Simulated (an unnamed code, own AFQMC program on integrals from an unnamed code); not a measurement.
# GaSiH₂ (quartet): quantum Monte Carlo beside coupled cluster at scale of all distances = 1.780, cc-pVDZ, part 2 of 3

unnamed code, Gaussian basis, and an in-house AFQMC program on its integrals; all values are calculated; cc-pVDZ, frozen cores.

## Step 9: CCSDT(Q) on UHF

Input file in.yaml:

```yaml
crystal:
  periodic: [false, false, false]
  atoms:
    - {symbol: Si, position_ang: [0.000000, 0.000000, 3.094386]}
    - {symbol: Ga, position_ang: [0.000000, 0.000000, -1.177975]}
    - {symbol: H, position_ang: [0.000000, -2.515412, -2.368886]}
    - {symbol: H, position_ang: [0.000000, 2.515412, -2.368886]}
basis:
  gaussian: {orbitals: cc-pVDZ}
magnetization: {spin_polarized: true, initial_magnetization: 3}
correlation: {method: ccsdt_q, electrons: outside_noble_gas}
```

Run with:

```bash
$ dft run in.yaml --threads 1 --pin off --events-out ev --progress --plain --max-ram 1382MiB
```

Standard output:

```text
Functional definition: HF
  name "HF"
  cite "Fock, Z. Phys. 61, 126 (1930) doi:10.1007/BF01340294"
  parent pbe
  exchange = exact_x
  correlation = 0
1032 factors; integrals over basis functions are off by at most 1.9e-7 eV
mean field evaluation 1: about -60218.4465 eV, gradient 7.2e0 eV
mean field evaluation 2: about -60218.4543 eV, gradient 7.2e0 eV
mean field evaluation 4: about -60220.0716 eV, gradient 2.5e0 eV
mean field evaluation 8: about -60220.4554 eV, gradient 7.8e-3 eV
mean field evaluation 16: about -60219.9658 eV, gradient 4.5e0 eV
mean field evaluation 32: about -60220.3974 eV, gradient 4.1e-1 eV
mean field evaluation 64: about -60220.4341 eV, gradient 4.2e-1 eV
mean field evaluation 96: about -60220.2748 eV, gradient 2.9e-6 eV
mean field evaluation 128: about -60220.4345 eV, gradient 1.6e-6 eV
mean field evaluation 160: about -60220.0581 eV, gradient 3.7e-1 eV
mean field evaluation 192: about -60220.4533 eV, gradient 5.4e-2 eV
mean field evaluation 224: about -60220.4550 eV, gradient 3.7e-2 eV
mean field evaluation 256: about -60220.3900 eV, gradient 4.9e-1 eV
mean field evaluation 288: about -60220.0294 eV, gradient 2.4e-6 eV
mean field evaluation 320: about -60219.0905 eV, gradient 6.5e-1 eV
mean field evaluation 352: about -60220.3945 eV, gradient 1.4e-3 eV
mean field evaluation 384: about -60216.3721 eV, gradient 9.2e0 eV
mean field evaluation 416: about -60219.9114 eV, gradient 1.1e0 eV
mean field evaluation 448: about -60220.2690 eV, gradient 2.5e0 eV
mean field evaluation 480: about -60220.1337 eV, gradient 2.3e-1 eV
mean field evaluation 512: about -60219.9075 eV, gradient 3.6e-1 eV
mean field evaluation 544: about -60219.7987 eV, gradient 3.4e-2 eV
mean field evaluation 576: about -60219.7579 eV, gradient 8.3e-4 eV
mean field evaluation 608: about -60219.5404 eV, gradient 1.1e-1 eV
mean field evaluation 640: about -60219.4862 eV, gradient 2.3e-3 eV
mean field evaluation 672: about -60219.0991 eV, gradient 2.6e-2 eV
mean field evaluation 704: about -60217.1042 eV, gradient 3.6e-1 eV
mean field evaluation 736: about -60218.7158 eV, gradient 1.7e-3 eV
mean field evaluation 768: about -60217.7513 eV, gradient 2.3e0 eV
mean field evaluation 800: about -60218.7110 eV, gradient 2.9e-1 eV
mean field evaluation 832: about -60218.1472 eV, gradient 2.0e-1 eV
mean field evaluation 864: about -60218.0788 eV, gradient 3.1e-1 eV
mean field evaluation 896: about -60217.4305 eV, gradient 8.1e-3 eV
mean field evaluation 928: about -60217.3137 eV, gradient 8.3e-3 eV
mean field evaluation 960: about -60220.3419 eV, gradient 1.3e0 eV
mean field evaluation 992: about -60219.7987 eV, gradient 6.6e-2 eV
mean field evaluation 1024: about -60219.7741 eV, gradient 1.0e-2 eV
mean field evaluation 1056: about -60219.5267 eV, gradient 1.0e-3 eV
mean field evaluation 1088: about -60219.5405 eV, gradient 1.6e-1 eV
mean field evaluation 1120: about -60219.0991 eV, gradient 1.9e-3 eV
mean field evaluation 1152: about -60219.9050 eV, gradient 5.6e-1 eV
mean field evaluation 1184: about -60219.4853 eV, gradient 1.1e-1 eV
mean field evaluation 1216: about -60218.6384 eV, gradient 8.2e-3 eV
mean field evaluation 1248: about -60218.7159 eV, gradient 1.8e-3 eV
mean field evaluation 1280: about -60220.3789 eV, gradient 1.8e-1 eV
mean field evaluation 1312: about -60216.5099 eV, gradient 6.8e0 eV
mean field evaluation 1344: about -60220.4554 eV, gradient 1.5e-3 eV
mean field evaluation 1376: about -60220.2748 eV, gradient 2.6e-2 eV
mean field evaluation 1408: about -60220.0294 eV, gradient 5.9e-3 eV
mean field evaluation 1440: about -60219.7989 eV, gradient 6.3e-3 eV
mean field evaluation 1472: about -60219.5683 eV, gradient 1.5e-3 eV
mean field evaluation 1504: about -60216.8375 eV, gradient 1.0e1 eV
mean field evaluation 1536: about -60218.4232 eV, gradient 7.6e0 eV
mean field evaluation 1568: about -60219.1085 eV, gradient 7.8e0 eV
mean field evaluation 1600: about -60210.1215 eV, gradient 1.7e1 eV
mean field evaluation 1632: about -60218.6648 eV, gradient 1.6e0 eV
mean field evaluation 1664: about -60219.5201 eV, gradient 1.2e-1 eV
mean field evaluation 1696: about -60218.1248 eV, gradient 8.4e-2 eV
mean field -60220.45541805 eV, -2213.0609177226 hartree, gradient 1.8e-6 eV, S^2 4.329822; 53 other end points of the search recorded, 0 dependent functions left out
determinant -60220.45541805 eV, -2213.0609177226 hartree, with singles and doubles -60224.04745193 eV, -2213.1929225328 hartree
determinant -60220.43452618 eV, -2213.0601499606 hartree, with singles and doubles -60224.03059738 eV, -2213.1923031397 hartree
determinant -60220.39447860 eV, -2213.0586782391 hartree, with singles and doubles -60223.98331929 eV, -2213.1905657019 hartree
determinant -60220.27484208 eV, -2213.0542816780 hartree, with singles and doubles -60223.71684590 eV, -2213.1807729854 hartree
determinant -60220.10937796 eV, -2213.0482009839 hartree, with singles and doubles -60223.77900033 eV, -2213.1830571186 hartree
determinant -60220.02943188 eV, -2213.0452630195 hartree, with singles and doubles -60223.26268726 eV, -2213.1640829634 hartree
determinant -60219.91585355 eV, -2213.0410890929 hartree, with singles and doubles -60223.25360523 eV, -2213.1637492047 hartree
determinant -60219.91559566 eV, -2213.0410796156 hartree, with singles and doubles -60223.25055566 eV, -2213.1636371353 hartree
determinant -60219.79885380 eV, -2213.0367894315 hartree, with singles and doubles -60222.81845966 eV, -2213.1477578999 hartree
determinant -60219.77413995 eV, -2213.0358812143 hartree, with singles and doubles -60222.79343010 eV, -2213.1468380805 hartree
determinant -60219.75791602 eV, -2213.0352849959 hartree, with singles and doubles -60222.76723446 eV, -2213.1458754086 hartree
determinant -60219.56825278 eV, -2213.0283150002 hartree, with singles and doubles -60222.56603286 eV, -2213.1384813862 hartree
determinant -60219.56619908 eV, -2213.0282395282 hartree, with singles and doubles -60222.55998098 eV, -2213.1382589838 hartree
determinant -60219.54120075 eV, -2213.0273208565 hartree, with singles and doubles -60222.53303591 eV, -2213.1372687707 hartree
determinant -60219.52666900 eV, -2213.0267868245 hartree, with singles and doubles -60222.51046623 eV, -2213.1364393502 hartree
determinant -60219.48638757 eV, -2213.0253065093 hartree, with singles and doubles -60222.51374469 eV, -2213.1365598316 hartree
determinant -60219.48628380 eV, -2213.0253026959 hartree, with singles and doubles -60222.50860685 eV, -2213.1363710195 hartree
determinant -60219.48618212 eV, -2213.0252989590 hartree, with singles and doubles -60222.48098931 eV, -2213.1353560936 hartree
determinant -60219.47148084 eV, -2213.0247586969 hartree, with singles and doubles -60222.46503646 eV, -2213.1347698371 hartree
determinant -60219.09969800 eV, -2213.0110959297 hartree, with singles and doubles -60222.12780538 eV, -2213.1223768235 hartree
determinant -60219.09908045 eV, -2213.0110732350 hartree, with singles and doubles -60222.12775767 eV, -2213.1223750702 hartree
determinant -60218.71797554 eV, -2212.9970678880 hartree, with singles and doubles -60221.71823351 eV, -2213.1073253349 hartree
determinant -60218.71585031 eV, -2212.9969897872 hartree, with singles and doubles -60221.75137520 eV, -2213.1085432694 hartree
determinant -60218.67824960 eV, -2212.9956079868 hartree, with singles and doubles -60221.67624532 eV, -2213.1057822971 hartree
determinant -60218.64122067 eV, -2212.9942471987 hartree, with singles and doubles -60222.22752091 eV, -2213.1260413013 hartree
determinant -60218.63844004 eV, -2212.9941450122 hartree, with singles and doubles -60221.62519333 eV, -2213.1039061713 hartree
determinant -60218.61244921 eV, -2212.9931898668 hartree, with singles and doubles -60221.59198383 eV, -2213.1026857447 hartree
determinant -60218.23563625 eV, -2212.9793422461 hartree, with singles and doubles -60222.08016530 eV, -2213.1206260827 hartree
determinant -60218.15388183 eV, -2212.9763378266 hartree, with singles and doubles -60221.74962890 eV, -2213.1084790941 hartree
determinant -60218.14145528 eV, -2212.9758811594 hartree, with singles and doubles -60221.70110368 eV, -2213.1066958251 hartree
determinant -60218.08253626 eV, -2212.9737159250 hartree, with singles and doubles -60221.69389618 eV, -2213.1064309545 hartree
determinant -60217.43071917 eV, -2212.9497620891 hartree, with singles and doubles -60220.87859540 eV, -2213.0764692035 hartree
determinant -60217.31361811 eV, -2212.9454587043 hartree, with singles and doubles -60220.89620775 eV, -2213.0771164454 hartree
determinant -60217.12425201 eV, -2212.9384996286 hartree, with singles and doubles -60220.99922377 eV, -2213.0809022143 hartree
determinant -60220.45541805 eV, -2213.0609177226 hartree, with singles and doubles -60224.07520365 eV, -2213.1939423898 hartree
determinant -60220.43452618 eV, -2213.0601499606 hartree, with singles and doubles -60224.05749991 eV, -2213.1932917895 hartree
determinant -60220.39447860 eV, -2213.0586782391 hartree, with singles and doubles -60224.02333436 eV, -2213.1920362284 hartree
determinant -60220.27484208 eV, -2213.0542816780 hartree, with singles and doubles -60223.85970328 eV, -2213.1860228971 hartree
determinant -60220.10937796 eV, -2213.0482009839 hartree, with singles and doubles -60223.86469238 eV, -2213.1862062433 hartree
19 core orbitals not correlated: weight in the atoms' cores, before any rotation towards them, 1.000 or more for the frozen orbitals, at most 0.000 for the correlated occupied ones
reference -60220.45541805 eV, -2213.0609177226 hartree; 6, 3 occupied and 30, 33 virtual orbitals, 1032 factors
second order -2.29187859 eV of doubles, -0.00000000 eV of singles
cycle   1  -2.95970153 eV  change   -6.7e-1 eV  update   9.4e-2
cycle   2  -3.40967500 eV  change   -4.5e-1 eV  update   5.4e-2
cycle   3  -3.52478304 eV  change   -1.2e-1 eV  update   3.5e-2
cycle   4  -3.62191602 eV  change   -9.7e-2 eV  update   2.7e-2
cycle   5  -3.71245106 eV  change   -9.1e-2 eV  update   2.0e-2
cycle   6  -3.75497552 eV  change   -4.3e-2 eV  update   1.1e-2
cycle   7  -3.77663465 eV  change   -2.2e-2 eV  update   6.6e-3
cycle   8  -3.78584874 eV  change   -9.2e-3 eV  update   3.7e-3
cycle   9  -3.78647493 eV  change   -6.3e-4 eV  update   2.9e-3
cycle  10  -3.78657818 eV  change   -1.0e-4 eV  update   2.1e-3
cycle  11  -3.78711743 eV  change   -5.4e-4 eV  update   1.7e-3
cycle  12  -3.78768393 eV  change   -5.7e-4 eV  update   1.1e-3
cycle  13  -3.78792996 eV  change   -2.5e-4 eV  update   6.6e-4
cycle  14  -3.78741991 eV  change    5.1e-4 eV  update   4.3e-4
cycle  15  -3.78711711 eV  change    3.0e-4 eV  update   3.2e-4
cycle  16  -3.78706657 eV  change    5.1e-5 eV  update   2.3e-4
cycle  17  -3.78719401 eV  change   -1.3e-4 eV  update   1.8e-4
cycle  18  -3.78747810 eV  change   -2.8e-4 eV  update   1.3e-4
cycle  19  -3.78762819 eV  change   -1.5e-4 eV  update   9.8e-5
cycle  20  -3.78770121 eV  change   -7.3e-5 eV  update   9.4e-5
cycle  21  -3.78771794 eV  change   -1.7e-5 eV  update   9.1e-5
cycle  22  -3.78769301 eV  change    2.5e-5 eV  update   8.3e-5
cycle  23  -3.78767005 eV  change    2.3e-5 eV  update   4.2e-5
cycle  24  -3.78766336 eV  change    6.7e-6 eV  update   2.3e-5
cycle  25  -3.78765410 eV  change    9.3e-6 eV  update   1.6e-5
cycle  26  -3.78764211 eV  change    1.2e-5 eV  update   1.2e-5
cycle  27  -3.78762957 eV  change    1.3e-5 eV  update   9.7e-6
cycle  28  -3.78761706 eV  change    1.3e-5 eV  update   7.7e-6
cycle  29  -3.78760814 eV  change    8.9e-6 eV  update   6.4e-6
cycle  30  -3.78760435 eV  change    3.8e-6 eV  update   5.4e-6
cycle  31  -3.78760393 eV  change    4.1e-7 eV  update   5.3e-6
cycle  32  -3.78760516 eV  change   -1.2e-6 eV  update   4.4e-6
cycle  33  -3.78760792 eV  change   -2.8e-6 eV  update   3.1e-6
cycle  34  -3.78761053 eV  change   -2.6e-6 eV  update   2.4e-6
cycle  35  -3.78761320 eV  change   -2.7e-6 eV  update   1.9e-6
cycle  36  -3.78761548 eV  change   -2.3e-6 eV  update   1.5e-6
cycle  37  -3.78761693 eV  change   -1.5e-6 eV  update   1.2e-6
cycle  38  -3.78761773 eV  change   -8.0e-7 eV  update   9.2e-7
cycle  39  -3.78761789 eV  change   -1.6e-7 eV  update   7.2e-7
cycle  40  -3.78761764 eV  change    2.5e-7 eV  update   6.0e-7
cycle  41  -3.78761693 eV  change    7.1e-7 eV  update   5.5e-7
cycle  42  -3.78761619 eV  change    7.4e-7 eV  update   4.7e-7
cycle  43  -3.78761578 eV  change    4.1e-7 eV  update   3.6e-7
cycle  44  -3.78761553 eV  change    2.5e-7 eV  update   2.6e-7
perturbative correction -0.00596006 eV, -0.0002190283 hartree
Total energy: -60224.24899364 eV, -2213.2003290543 hartree
```

It took 2.5 min on 1 thread of Intel Xeon Platinum 8259CL at 2.50GHz (Skylake/Cascade Lake), shared host.

From the report: ⟨S²⟩ of the determinant 4.330 (pure quartet: 3.75); correlation -3.7936 eV; T1 0.074; largest double amplitude 0.17. The determinant of CCSDT(Q) (⟨S²⟩ 4.33) is far from a pure spin state, so its energy mixes those of several spin states; high orders of coupled cluster remove much of that, low ones don't.

(Continued in part 3 of 3.)
